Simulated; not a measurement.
# C2H3FSi: Born-Oppenheimer dynamics

What does C2H3FSi do in its first 10 fs with a Nosé-Hoover thermostat, with the temperature set to 700 K?

The runs use an electronic-structure code, Gaussian basis; revPBE/6-31G* with D3(BJ) with three-body dispersion.

## Step 1: The geometry

The geometry comes from an earlier relaxation with PBE0-D4 in a triple-zeta def2 set; it is a stationary point, not always the lowest conformer.

SMILES `FC1=C[SiH2]1`, 7 atoms, charge 0, spin multiplicity 1.

Atoms are counted from 1 here; the program's logs count them from 0.

Bond lengths: F1–C2 1.320 Å, C2–C3 1.323 Å, C2–Si4 1.796 Å, C3–Si4 1.829 Å, C3–H5 1.081 Å, Si4–H6 1.484 Å, Si4–H7 1.484 Å. Angles: F1–C2–C3 135.1°, F1–C2–Si4 154.9°, C3–C2–Si4 69.9°, C2–C3–Si4 67.3°, C2–C3–H5 138.8°, Si4–C3–H5 153.9°, C2–Si4–C3 42.8°, C2–Si4–H6 122.2°, C2–Si4–H7 122.2°, C3–Si4–H6 121.8°, C3–Si4–H7 121.8°, H6–Si4–H7 110.7°.

## Step 2: Dynamics

Input file in.yaml:

```yaml
crystal:
  periodic: [false, false, false]
  atoms:
    - {symbol: F, position_ang: [-0.096846, -2.279427, 0.145390]}
    - {symbol: C, position_ang: [-0.051266, -0.961050, 0.099480]}
    - {symbol: C, position_ang: [-0.342969, 0.017228, 0.940980]}
    - {symbol: Si, position_ang: [0.269184, 0.630079, -0.669871]}
    - {symbol: H, position_ang: [-0.715079, 0.139473, 1.948955]}
    - {symbol: H, position_ang: [-0.644437, 1.217580, -1.680502]}
    - {symbol: H, position_ang: [1.642514, 1.168118, -0.830234]}
basis:
  gaussian: {orbitals: "6-31G*"}
hamiltonian: {xc: {name: revPBE}, dispersion: d3bjatm}
md: {timestep: 0.5 fs, n_steps: 20, ensemble: nvt_nose_hoover, temperature: 700, initial_velocities: maxwell_boltzmann, seed: 279}
```

Run with:

```
$ dft run in.yaml --threads 2 --pin off --events-out ev --progress --plain --max-ram 4352MiB
```

What it wrote:

```text
Functional definition: revPBE
  name "revPBE"
  cite "Zhang & Yang, Phys. Rev. Lett. 80, 890 (1998) doi:10.1103/PhysRevLett.80.890"
  cite "Perdew, Burke & Ernzerhof, Phys. Rev. Lett. 77, 3865 (1996) doi:10.1103/PhysRevLett.77.3865"
  parameter kappa = 1.245
  parameter beta = 0.06672455060314922
  exchange = pbe_x(kappa = kappa, mu = beta*pi^2/3)
  correlation = pbe_c(beta = beta)
788 factors; their error is unknown
mean field evaluation 1: about -12705.4637 eV, gradient 4.8e1 eV
mean field evaluation 2: about -12692.0628 eV, gradient 7.8e1 eV
mean field evaluation 4: about -12711.0925 eV, gradient 7.9e0 eV
mean field evaluation 8: about -12711.2293 eV, gradient 3.6e-2 eV
mean field evaluation 16: about -12711.1558 eV, gradient 4.3e-5 eV
mean field -12711.15579418 eV, -467.1263595053 hartree, gradient 4.3e-5 eV, S^2 0.000000; 0 other end points of the search recorded, 0 dependent functions left out
the calculation of the forces begins
reference -12711.15582786 eV, -467.1263607429 hartree; 19, 19 occupied and 51, 51 virtual orbitals, 788 factors
md step     0: t =     0.00 fs  T =   700.0 K  F+E_penalty+E_count = -12711.47155386 eV  E_kin = 0.452410 eV  conserved = -12711.01914387 eV  (28 SCF iters)
these checks for a lower state are left out or cut short: starts, cluster_reference, orbital_swaps, neighbouring_geometries, increment
788 factors; their error is unknown
mean field -12711.13613639 eV, -467.1256370947 hartree, gradient 2.2e-5 eV, S^2 0.000000; 0 other end points of the search recorded, 0 dependent functions left out
the calculation of the forces begins
reference -12711.13617000 eV, -467.1256383299 hartree; 19, 19 occupied and 51, 51 virtual orbitals, 788 factors
md step     1: t =     0.50 fs  T =   670.7 K  F+E_penalty+E_count = -12711.45233918 eV  E_kin = 0.433481 eV  conserved = -12711.01885796 eV  (30 SCF iters)
these checks for a lower state are left out or cut short: starts, cluster_reference, orbital_swaps, neighbouring_geometries, increment
788 factors; their error is unknown
mean field -12711.09841934 eV, -467.1242510188 hartree, gradient 2.2e-5 eV, S^2 0.000000; 0 other end points of the search recorded, 0 dependent functions left out
the calculation of the forces begins
reference -12711.09845290 eV, -467.1242522522 hartree; 19, 19 occupied and 51, 51 virtual orbitals, 788 factors
md step     2: t =     1.00 fs  T =   613.9 K  F+E_penalty+E_count = -12711.41496662 eV  E_kin = 0.396784 eV  conserved = -12711.01818342 eV  (31 SCF iters)
these checks for a lower state are left out or cut short: starts, cluster_reference, orbital_swaps, neighbouring_geometries, increment
788 factors; their error is unknown
mean field evaluation 32: about -12711.1219 eV, gradient 1.0e0 eV
mean field -12711.05352754 eV, -467.1226012755 hartree, gradient 2.2e-5 eV, S^2 0.000000; 0 other end points of the search recorded, 0 dependent functions left out
the calculation of the forces begins
reference -12711.05356107 eV, -467.1226025079 hartree; 19, 19 occupied and 51, 51 virtual orbitals, 788 factors
md step     3: t =     1.50 fs  T =   546.1 K  F+E_penalty+E_count = -12711.37027550 eV  E_kin = 0.352937 eV  conserved = -12711.01734323 eV  (31 SCF iters)
these checks for a lower state are left out or cut short: starts, cluster_reference, orbital_swaps, neighbouring_geometries, increment
788 factors; their error is unknown
mean field -12711.01460685 eV, -467.1211709668 hartree, gradient 2.3e-5 eV, S^2 0.000000; 0 other end points of the search recorded, 0 dependent functions left out
the calculation of the forces begins
reference -12711.01464038 eV, -467.1211721988 hartree; 19, 19 occupied and 51, 51 virtual orbitals, 788 factors
md step     4: t =     2.00 fs  T =   486.9 K  F+E_penalty+E_count = -12711.33137705 eV  E_kin = 0.314674 eV  conserved = -12711.01671402 eV  (30 SCF iters)
these checks for a lower state are left out or cut short: starts, cluster_reference, orbital_swaps, neighbouring_geometries, increment
788 factors; their error is unknown
mean field -12710.99138537 eV, -467.1203175931 hartree, gradient 2.3e-5 eV, S^2 0.000000; 0 other end points of the search recorded, 0 dependent functions left out
the calculation of the forces begins
reference -12710.99141890 eV, -467.1203188253 hartree; 19, 19 occupied and 51, 51 virtual orbitals, 788 factors
md step     5: t =     2.50 fs  T =   450.9 K  F+E_penalty+E_count = -12711.30797979 eV  E_kin = 0.291410 eV  conserved = -12711.01659133 eV  (30 SCF iters)
these checks for a lower state are left out or cut short: starts, cluster_reference, orbital_swaps, neighbouring_geometries, increment
788 factors; their error is unknown
mean field -12710.98580522 eV, -467.1201125263 hartree, gradient 2.3e-5 eV, S^2 0.000000; 0 other end points of the search recorded, 0 dependent functions left out
the calculation of the forces begins
reference -12710.98583878 eV, -467.1201137594 hartree; 19, 19 occupied and 51, 51 virtual orbitals, 788 factors
md step     6: t =     3.00 fs  T =   441.1 K  F+E_penalty+E_count = -12711.30202387 eV  E_kin = 0.285088 eV  conserved = -12711.01697194 eV  (31 SCF iters)
these checks for a lower state are left out or cut short: starts, cluster_reference, orbital_swaps, neighbouring_geometries, increment
788 factors; their error is unknown
mean field evaluation 64: about -12710.9920 eV, gradient 1.6e-3 eV
mean field -12710.99204603 eV, -467.1203418718 hartree, gradient 2.4e-5 eV, S^2 0.000000; 0 other end points of the search recorded, 0 dependent functions left out
the calculation of the forces begins
reference -12710.99207963 eV, -467.1203431063 hartree; 19, 19 occupied and 51, 51 virtual orbitals, 788 factors
md step     7: t =     3.50 fs  T =   449.0 K  F+E_penalty+E_count = -12711.30770457 eV  E_kin = 0.290186 eV  conserved = -12711.01757557 eV  (31 SCF iters)
these checks for a lower state are left out or cut short: starts, cluster_reference, orbital_swaps, neighbouring_geometries, increment
788 factors; their error is unknown
mean field -12711.00062718 eV, -467.1206572230 hartree, gradient 2.4e-5 eV, S^2 0.000000; 0 other end points of the search recorded, 0 dependent functions left out
the calculation of the forces begins
reference -12711.00066082 eV, -467.1206584596 hartree; 19, 19 occupied and 51, 51 virtual orbitals, 788 factors
md step     8: t =     4.00 fs  T =   460.4 K  F+E_penalty+E_count = -12711.31557210 eV  E_kin = 0.297578 eV  conserved = -12711.01807735 eV  (31 SCF iters)
these checks for a lower state are left out or cut short: starts, cluster_reference, orbital_swaps, neighbouring_geometries, increment
788 factors; their error is unknown
mean field -12711.00333543 eV, -467.1207567494 hartree, gradient 2.4e-5 eV, S^2 0.000000; 0 other end points of the search recorded, 0 dependent functions left out
the calculation of the forces begins
reference -12711.00336914 eV, -467.1207579884 hartree; 19, 19 occupied and 51, 51 virtual orbitals, 788 factors
md step     9: t =     4.50 fs  T =   463.1 K  F+E_penalty+E_count = -12711.31745499 eV  E_kin = 0.299270 eV  conserved = -12711.01829971 eV  (30 SCF iters)
these checks for a lower state are left out or cut short: starts, cluster_reference, orbital_swaps, neighbouring_geometries, increment
788 factors; their error is unknown
mean field -12710.99609802 eV, -467.1204907798 hartree, gradient 2.5e-5 eV, S^2 0.000000; 0 other end points of the search recorded, 0 dependent functions left out
the calculation of the forces begins
reference -12710.99613182 eV, -467.1204920216 hartree; 19, 19 occupied and 51, 51 virtual orbitals, 788 factors
md step    10: t =     5.00 fs  T =   450.6 K  F+E_penalty+E_count = -12711.30932792 eV  E_kin = 0.291238 eV  conserved = -12711.01824075 eV  (31 SCF iters)
these checks for a lower state are left out or cut short: starts, cluster_reference, orbital_swaps, neighbouring_geometries, increment
788 factors; their error is unknown
mean field -12710.97922509 eV, -467.1198707110 hartree, gradient 2.5e-5 eV, S^2 0.000000; 0 other end points of the search recorded, 0 dependent functions left out
the calculation of the forces begins
reference -12710.97925897 eV, -467.1198719558 hartree; 19, 19 occupied and 51, 51 virtual orbitals, 788 factors
md step    11: t =     5.50 fs  T =   423.6 K  F+E_penalty+E_count = -12711.29154880 eV  E_kin = 0.273744 eV  conserved = -12711.01799530 eV  (31 SCF iters)
these checks for a lower state are left out or cut short: starts, cluster_reference, orbital_swaps, neighbouring_geometries, increment
788 factors; their error is unknown
mean field evaluation 96: about -12711.0277 eV, gradient 1.7e-3 eV
mean field -12710.95607588 eV, -467.1190199932 hartree, gradient 2.6e-5 eV, S^2 0.000000; 0 other end points of the search recorded, 0 dependent functions left out
the calculation of the forces begins
reference -12710.95610983 eV, -467.1190212409 hartree; 19, 19 occupied and 51, 51 virtual orbitals, 788 factors
md step    12: t =     6.00 fs  T =   386.9 K  F+E_penalty+E_count = -12711.26752053 eV  E_kin = 0.250078 eV  conserved = -12711.01767508 eV  (31 SCF iters)
these checks for a lower state are left out or cut short: starts, cluster_reference, orbital_swaps, neighbouring_geometries, increment
788 factors; their error is unknown
mean field -12710.93135179 eV, -467.1181113995 hartree, gradient 2.7e-5 eV, S^2 0.000000; 0 other end points of the search recorded, 0 dependent functions left out
the calculation of the forces begins
reference -12710.93138581 eV, -467.1181126499 hartree; 19, 19 occupied and 51, 51 virtual orbitals, 788 factors
md step    13: t =     6.50 fs  T =   348.0 K  F+E_penalty+E_count = -12711.24198113 eV  E_kin = 0.224889 eV  conserved = -12711.01736808 eV  (31 SCF iters)
these checks for a lower state are left out or cut short: starts, cluster_reference, orbital_swaps, neighbouring_geometries, increment
788 factors; their error is unknown
mean field -12710.90967459 eV, -467.1173147771 hartree, gradient 8.4e-6 eV, S^2 0.000000; 0 other end points of the search recorded, 0 dependent functions left out
the calculation of the forces begins
reference -12710.90970868 eV, -467.1173160298 hartree; 19, 19 occupied and 51, 51 virtual orbitals, 788 factors
md step    14: t =     7.00 fs  T =   313.7 K  F+E_penalty+E_count = -12711.21958111 eV  E_kin = 0.202769 eV  conserved = -12711.01713303 eV  (32 SCF iters)
these checks for a lower state are left out or cut short: starts, cluster_reference, orbital_swaps, neighbouring_geometries, increment
788 factors; their error is unknown
mean field -12710.89460352 eV, -467.1167609255 hartree, gradient 8.6e-6 eV, S^2 0.000000; 0 other end points of the search recorded, 0 dependent functions left out
the calculation of the forces begins
reference -12710.89463766 eV, -467.1167621801 hartree; 19, 19 occupied and 51, 51 virtual orbitals, 788 factors
md step    15: t =     7.50 fs  T =   289.7 K  F+E_penalty+E_count = -12711.20390100 eV  E_kin = 0.187262 eV  conserved = -12711.01700527 eV  (32 SCF iters)
these checks for a lower state are left out or cut short: starts, cluster_reference, orbital_swaps, neighbouring_geometries, increment
788 factors; their error is unknown
mean field evaluation 128: about -12710.8880 eV, gradient 8.9e-6 eV
mean field -12710.88803227 eV, -467.1165194365 hartree, gradient 8.9e-6 eV, S^2 0.000000; 0 other end points of the search recorded, 0 dependent functions left out
the calculation of the forces begins
reference -12710.88806644 eV, -467.1165206923 hartree; 19, 19 occupied and 51, 51 virtual orbitals, 788 factors
md step    16: t =     8.00 fs  T =   278.9 K  F+E_penalty+E_count = -12711.19684895 eV  E_kin = 0.180261 eV  conserved = -12711.01700325 eV  (32 SCF iters)
these checks for a lower state are left out or cut short: starts, cluster_reference, orbital_swaps, neighbouring_geometries, increment
788 factors; their error is unknown
mean field -12710.88988476 eV, -467.1165875142 hartree, gradient 9.2e-6 eV, S^2 0.000000; 0 other end points of the search recorded, 0 dependent functions left out
the calculation of the forces begins
reference -12710.88991895 eV, -467.1165887708 hartree; 19, 19 occupied and 51, 51 virtual orbitals, 788 factors
md step    17: t =     8.50 fs  T =   281.1 K  F+E_penalty+E_count = -12711.19835599 eV  E_kin = 0.181695 eV  conserved = -12711.01712921 eV  (32 SCF iters)
these checks for a lower state are left out or cut short: starts, cluster_reference, orbital_swaps, neighbouring_geometries, increment
788 factors; their error is unknown
mean field -12710.89810108 eV, -467.1168894584 hartree, gradient 9.6e-6 eV, S^2 0.000000; 0 other end points of the search recorded, 0 dependent functions left out
the calculation of the forces begins
reference -12710.89813528 eV, -467.1168907155 hartree; 19, 19 occupied and 51, 51 virtual orbitals, 788 factors
788 factors; their error is unknown
mean field evaluation 160: about -12710.8981 eV, gradient 1.3e-4 eV
mean field -12710.89810108 eV, -467.1168894584 hartree, gradient 1.6e-5 eV, S^2 0.000000; 1 other end points of the search recorded, 0 dependent functions left out
the calculation of the forces begins
reference -12710.89813528 eV, -467.1168907155 hartree; 19, 19 occupied and 51, 51 virtual orbitals, 788 factors
md step    18: t =     9.00 fs  T =   293.2 K  F+E_penalty+E_count = -12711.20636025 eV  E_kin = 0.189524 eV  conserved = -12711.01736499 eV  (28 SCF iters)
these checks for a lower state are left out or cut short: starts, cluster_reference, orbital_swaps, neighbouring_geometries, increment
788 factors; their error is unknown
mean field -12710.90898737 eV, -467.1172895222 hartree, gradient 1.0e-5 eV, S^2 0.000000; 0 other end points of the search recorded, 0 dependent functions left out
the calculation of the forces begins
reference -12710.90902158 eV, -467.1172907793 hartree; 19, 19 occupied and 51, 51 virtual orbitals, 788 factors
md step    19: t =     9.50 fs  T =   309.6 K  F+E_penalty+E_count = -12711.21715525 eV  E_kin = 0.200093 eV  conserved = -12711.01765983 eV  (32 SCF iters)
these checks for a lower state are left out or cut short: starts, cluster_reference, orbital_swaps, neighbouring_geometries, increment
788 factors; their error is unknown
mean field -12710.91807100 eV, -467.1176233397 hartree, gradient 1.0e-5 eV, S^2 0.000000; 0 other end points of the search recorded, 0 dependent functions left out
the calculation of the forces begins
reference -12710.91810521 eV, -467.1176245967 hartree; 19, 19 occupied and 51, 51 virtual orbitals, 788 factors
788 factors; their error is unknown
mean field evaluation 192: about -12710.9181 eV, gradient 3.4e-4 eV
mean field -12710.91807100 eV, -467.1176233397 hartree, gradient 1.7e-5 eV, S^2 0.000000; 1 other end points of the search recorded, 0 dependent functions left out
the calculation of the forces begins
reference -12710.91810521 eV, -467.1176245967 hartree; 19, 19 occupied and 51, 51 virtual orbitals, 788 factors
md step    20: t =    10.00 fs  T =   323.4 K  F+E_penalty+E_count = -12711.22624536 eV  E_kin = 0.208997 eV  conserved = -12711.01792477 eV  (28 SCF iters)
Total energy: -12711.22627957 eV, -467.1289497954 hartree
Atom 0 at    -0.115639    -2.338167     0.172866 Å, force     0.316833     1.643420    -0.550175 eV/Å
Atom 1 at    -0.024082    -0.944079     0.054626 Å, force    -0.850678    -1.546582     2.118537 eV/Å
Atom 2 at    -0.332058     0.018263     0.986199 Å, force     0.047059    -0.878245    -1.392735 eV/Å
Atom 3 at     0.258874     0.660203    -0.684755 Å, force     1.471619     1.388136    -0.361789 eV/Å
Atom 4 at    -0.766482     0.005019     2.005232 Å, force     0.242757     0.246332    -0.459490 eV/Å
Atom 5 at    -0.466600     1.257257    -1.891025 Å, force    -0.215349    -0.265822     0.506606 eV/Å
Atom 6 at     1.703612     1.316109    -0.783484 Å, force    -1.012242    -0.587240     0.139046 eV/Å
Dipole moment:    -0.088603     0.216489     0.037487 e Å
```

Wall time 21 s (2 threads of Arm Neoverse V1, shared host).

## Step 3: The trajectory

Step by step, with energies from the first frame:

```
time (fs)  T (K)  potential (meV)  conserved (meV)  Si4–H7 (Å)
      0.0    700              0.0             0.00       1.484
      0.5    671             19.2             0.29       1.467
      1.0    614             56.6             0.96       1.452
      1.5    546            101.3             1.80       1.440
      2.0    487            140.2             2.43       1.430
      2.5    451            163.6             2.55       1.424
      3.0    441            169.5             2.17       1.422
      3.5    449            163.8             1.57       1.423
      4.0    460            156.0             1.07       1.429
      4.5    463            154.1             0.84       1.438
      5.0    451            162.2             0.90       1.451
      5.5    424            180.0             1.15       1.465
      6.0    387            204.0             1.47       1.482
      6.5    348            229.6             1.78       1.499
      7.0    314            252.0             2.01       1.516
      7.5    290            267.7             2.14       1.533
      8.0    279            274.7             2.14       1.549
      8.5    281            273.2             2.02       1.562
      9.0    293            265.2             1.78       1.574
      9.5    310            254.4             1.48       1.583
     10.0    323            245.3             1.22       1.590
```

Positions (Å) and forces (eV/Å) at 10.0 fs:

```xyz
7

F    -0.116   -2.338    0.173    0.317    1.643   -0.550
C    -0.024   -0.944    0.055   -0.851   -1.547    2.119
C    -0.332    0.018    0.986    0.047   -0.878   -1.393
Si    0.259    0.660   -0.685    1.472    1.388   -0.362
H    -0.766    0.005    2.005    0.243    0.246   -0.459
H    -0.467    1.257   -1.891   -0.215   -0.266    0.507
H     1.704    1.316   -0.783   -1.012   -0.587    0.139
```

## Step 4: Outcome

| quantity | value |
| --- | --- |
| length | 20 steps of 0.5 fs |
| temperature, first and last frame | 700, 323 K |
| temperature, second half | mean 336 K, from 279 to 451 K |
| swing of the potential | 275 meV |
| largest change of the conserved energy | 2.55 meV |
| range of Si4–H7 | 1.422 to 1.590 Å |

What this shows: The temperature starts at 700 K and ranges from 279 to 700 K; in so small a system it swings widely. The conserved energy moves by 2.55 meV, 0.9 % of the potential's swing, so the step is short enough for this stretch. Si4–H7 swings most, by 0.17 Å; no bond breaks. A run of 10 fs gives no averages.
